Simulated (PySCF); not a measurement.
# TPSS/cc-pVTZ run of GeO (SMILES [O]=[Ge])

What is the vertical ionisation energy of GeO at TPSS/cc-pVTZ? The job is set up through a Python script.

The results are computed with PySCF 2.14.0.

9 further runs of the same task are left out: 4 that didn't finish, 5 set aside as unsound or not needed.

**1. Starting point**

The species is GeO (2 atoms), meant as a singlet with charge 0. As SMILES, `[O]=[Ge]`. The shape comes from GFN2-xTB, which is rough for such elements, and wasn't checked as a minimum.

Bond lengths: O1–Ge2 1.576 Å.

**2. A single-point energy at TPSS/cc-pVTZ**

Contents of calc.py:

```python
# GeO
from pyscf import gto, dft

mol = gto.Mole()
mol.atom = [
    ('O', (0.000000, 0.000000, 0.000000)),
    ('Ge', (0.000000, 0.000000, 1.576490)),
]
mol.verbose = 4
mol.max_memory = 1860
mol.charge = 0
mol.basis = 'cc-pvtz'
mol.build()

ks = dft.RKS(mol)
ks.xc = 'tpss'
ks.grids.level = 5
ks.conv_tol = 1e-10
ks.kernel()
if not ks.converged:
    ks = ks.newton().run(ks.mo_coeff, ks.mo_occ)

e_tot = ks.e_tot
print('E = %.10f Eh' % e_tot)
```

Run with:

```console
$ OMP_NUM_THREADS=1 python calc.py
```

Log:

```text
PySCF version 2.14.0

[INPUT] num. atoms = 2
[INPUT] num. electrons = 40
[INPUT] charge = 0
[INPUT] spin (= nelec alpha-beta = 2S) = 0
[INPUT] symmetry False subgroup None
[INPUT] Mole.unit = angstrom
[INPUT] Symbol           X                Y                Z      unit          X                Y                Z       unit  Magmom
[INPUT]  1 O      0.000000000000   0.000000000000   0.000000000000 AA    0.000000000000   0.000000000000   0.000000000000 Bohr   0.0
[INPUT]  2 Ge     0.000000000000   0.000000000000   1.576490000000 AA    0.000000000000   0.000000000000   2.979134338116 Bohr   0.0

nuclear repulsion = 85.9310024139195
number of shells = 19
number of NR pGTOs = 153
number of NR cGTOs = 73
basis = cc-pvtz
ecp = {}

******** <class 'pyscf.dft.rks.RKS'> ********
method = RKS
initial guess = minao
damping factor = 0
level_shift factor = 0
DIIS = <class 'pyscf.scf.diis.CDIIS'>
diis_start_cycle = 1
diis_space = 8
diis_damp = 0
SCF conv_tol = 1e-10
SCF conv_tol_grad = None
SCF max_cycles = 50
direct_scf = True
direct_scf_tol = 1e-13
XC library pyscf.dft.libxc version 7.0.0
    S. Lehtola, C. Steigemann, M. J.T. Oliveira, and M. A.L. Marques.,  SoftwareX 7, 1–5 (2018)
XC functionals = tpss
    J. Tao, J. P. Perdew, V. N. Staroverov, and G. E. Scuseria.,  Phys. Rev. Lett. 91, 146401 (2003)
    J. Tao, J. P. Perdew, V. N. Staroverov, and G. E. Scuseria.,  Phys. Rev. Lett. 91, 146401 (2003)
radial grids:
    Treutler-Ahlrichs [JCP 102, 346 (1995); DOI:10.1063/1.469408] (M4) radial grids

becke partition: Becke, JCP 88, 2547 (1988); DOI:10.1063/1.454033
pruning grids: <function nwchem_prune>
grids dens level: 5
symmetrized grids: False
atomic radii adjust function: <function treutler_atomic_radii_adjust>
small_rho_cutoff = 0
Set gradient conv threshold to 1e-05
Initial guess from minao.
tot grids = 87720
init E= -2151.76602741386
  HOMO = -0.304789421189838  LUMO = -0.100339316184881  gap/eV = 5.56337
cycle= 1 E= -2151.93329925497  delta_E= -0.167  |g|= 1.32  |ddm|= 1.38
  HOMO = -0.0493200849890396  LUMO = 0.0833897674211929  gap/eV = 3.61122
cycle= 2 E= -2146.31829021723  delta_E= 5.62  |g|= 3.75  |ddm|= 2.97
  HOMO = -0.272179098653874  LUMO = -0.0885653135159203  gap/eV = 4.99639
cycle= 3 E= -2152.1902546386  delta_E= -5.87  |g|= 0.525  |ddm|=  2.8
  HOMO = -0.241860165070968  LUMO = -0.0848277205552867  gap/eV = 4.27307
cycle= 4 E= -2152.21884824486  delta_E= -0.0286  |g|= 0.538  |ddm|= 0.641
  HOMO = -0.262420620465781  LUMO = -0.0976119353208466  gap/eV = 4.48467
cycle= 5 E= -2152.26819781282  delta_E= -0.0493  |g|= 0.179  |ddm|= 0.205
  HOMO = -0.260178966185094  LUMO = -0.0939650875410921  gap/eV = 4.52291
cycle= 6 E= -2152.27367346709  delta_E= -0.00548  |g|= 0.107  |ddm|= 0.0577
  HOMO = -0.265335990747484  LUMO = -0.0957149990343987  gap/eV = 4.61562
cycle= 7 E= -2152.27611496919  delta_E= -0.00244  |g|= 0.00889  |ddm|= 0.0441
  HOMO = -0.265101484156567  LUMO = -0.0954552534858425  gap/eV = 4.61631
cycle= 8 E= -2152.27613214462  delta_E= -1.72e-05  |g|= 0.00162  |ddm|= 0.00404
  HOMO = -0.265150506741373  LUMO = -0.095444680556164  gap/eV = 4.61793
cycle= 9 E= -2152.27613269233  delta_E= -5.48e-07  |g|= 0.000108  |ddm|= 0.00081
  HOMO = -0.265175886950061  LUMO = -0.095466669669052  gap/eV = 4.61802
cycle= 10 E= -2152.27613269507  delta_E= -2.74e-09  |g|= 2.08e-05  |ddm|= 0.000117
  HOMO = -0.265173952611358  LUMO = -0.0954654268708513  gap/eV = 4.61800
cycle= 11 E= -2152.27613269515  delta_E= -8.19e-11  |g|= 3.74e-07  |ddm|= 9.89e-06
  HOMO = -0.265173944410805  LUMO = -0.0954654843334444  gap/eV = 4.61800
Extra cycle  E= -2152.27613269515  delta_E= -2.73e-12  |g|= 1.54e-06  |ddm|= 9.62e-07
converged SCF energy = -2152.27613269515
E = -2152.2761326952 Eh
```

Run time: 11 s. Hardware: 1 thread of Arm Neoverse V2, shared host; peak memory 0.36 GiB.

**3. The doublet cation at the same level**

Contents of input.py:

```python
from pyscf import gto, dft

mol = gto.Mole()
mol.atom = 'O 0.000000 0.000000 0.000000; Ge 0.000000 0.000000 1.576490'
mol.spin = 1
mol.verbose = 3
mol.charge = 1
mol.max_memory = 1860
mol.basis = 'cc-pvtz'
mol.build()

mf = dft.UKS(mol, xc='tpss')
mf.conv_tol = 1e-10
mf.grids.level = 5
mf.kernel()
if not mf.converged:
    mf = mf.newton().run(mf.mo_coeff, mf.mo_occ)

etot = mf.e_tot
print(f'total energy: {etot:.8f} hartree')
```

Run with:

```console
$ OMP_NUM_THREADS=1 python input.py
```

Log:

```text
converged SCF energy = -2151.8748436336  <S^2> = 0.75578556  2S+1 = 2.0057772
total energy: -2151.87484363 hartree
```

Run time: 22 s. Hardware: 1 thread of Arm Neoverse V2, shared host; peak memory 0.38 GiB.

**4. What came out**

At TPSS/cc-pVTZ:

```
                                          quantity           value
                         singlet GeO: total energy  -2152.27613 Eh
                        singlet GeO: dipole moment          2.71 D
                          singlet GeO: HOMO energy        -7.22 eV
                          singlet GeO: LUMO energy        -2.60 eV
                        singlet GeO: HOMO–LUMO gap         4.62 eV
                      doublet cation: total energy  -2151.87484 Eh
doublet cation: HOMO energy (highest over α and β)       -15.99 eV
 doublet cation: LUMO energy (lowest over α and β)       -14.63 eV
                              doublet cation: ⟨S²⟩           0.756
vertical ionisation energy (to the doublet cation)       10.920 eV
```

**Reading.** The vertical ionisation energy comes to 10.92 eV (1054 kJ/mol). −ε(HOMO) before ionisation, 7.22 eV, is 3.70 eV below this ionisation energy.
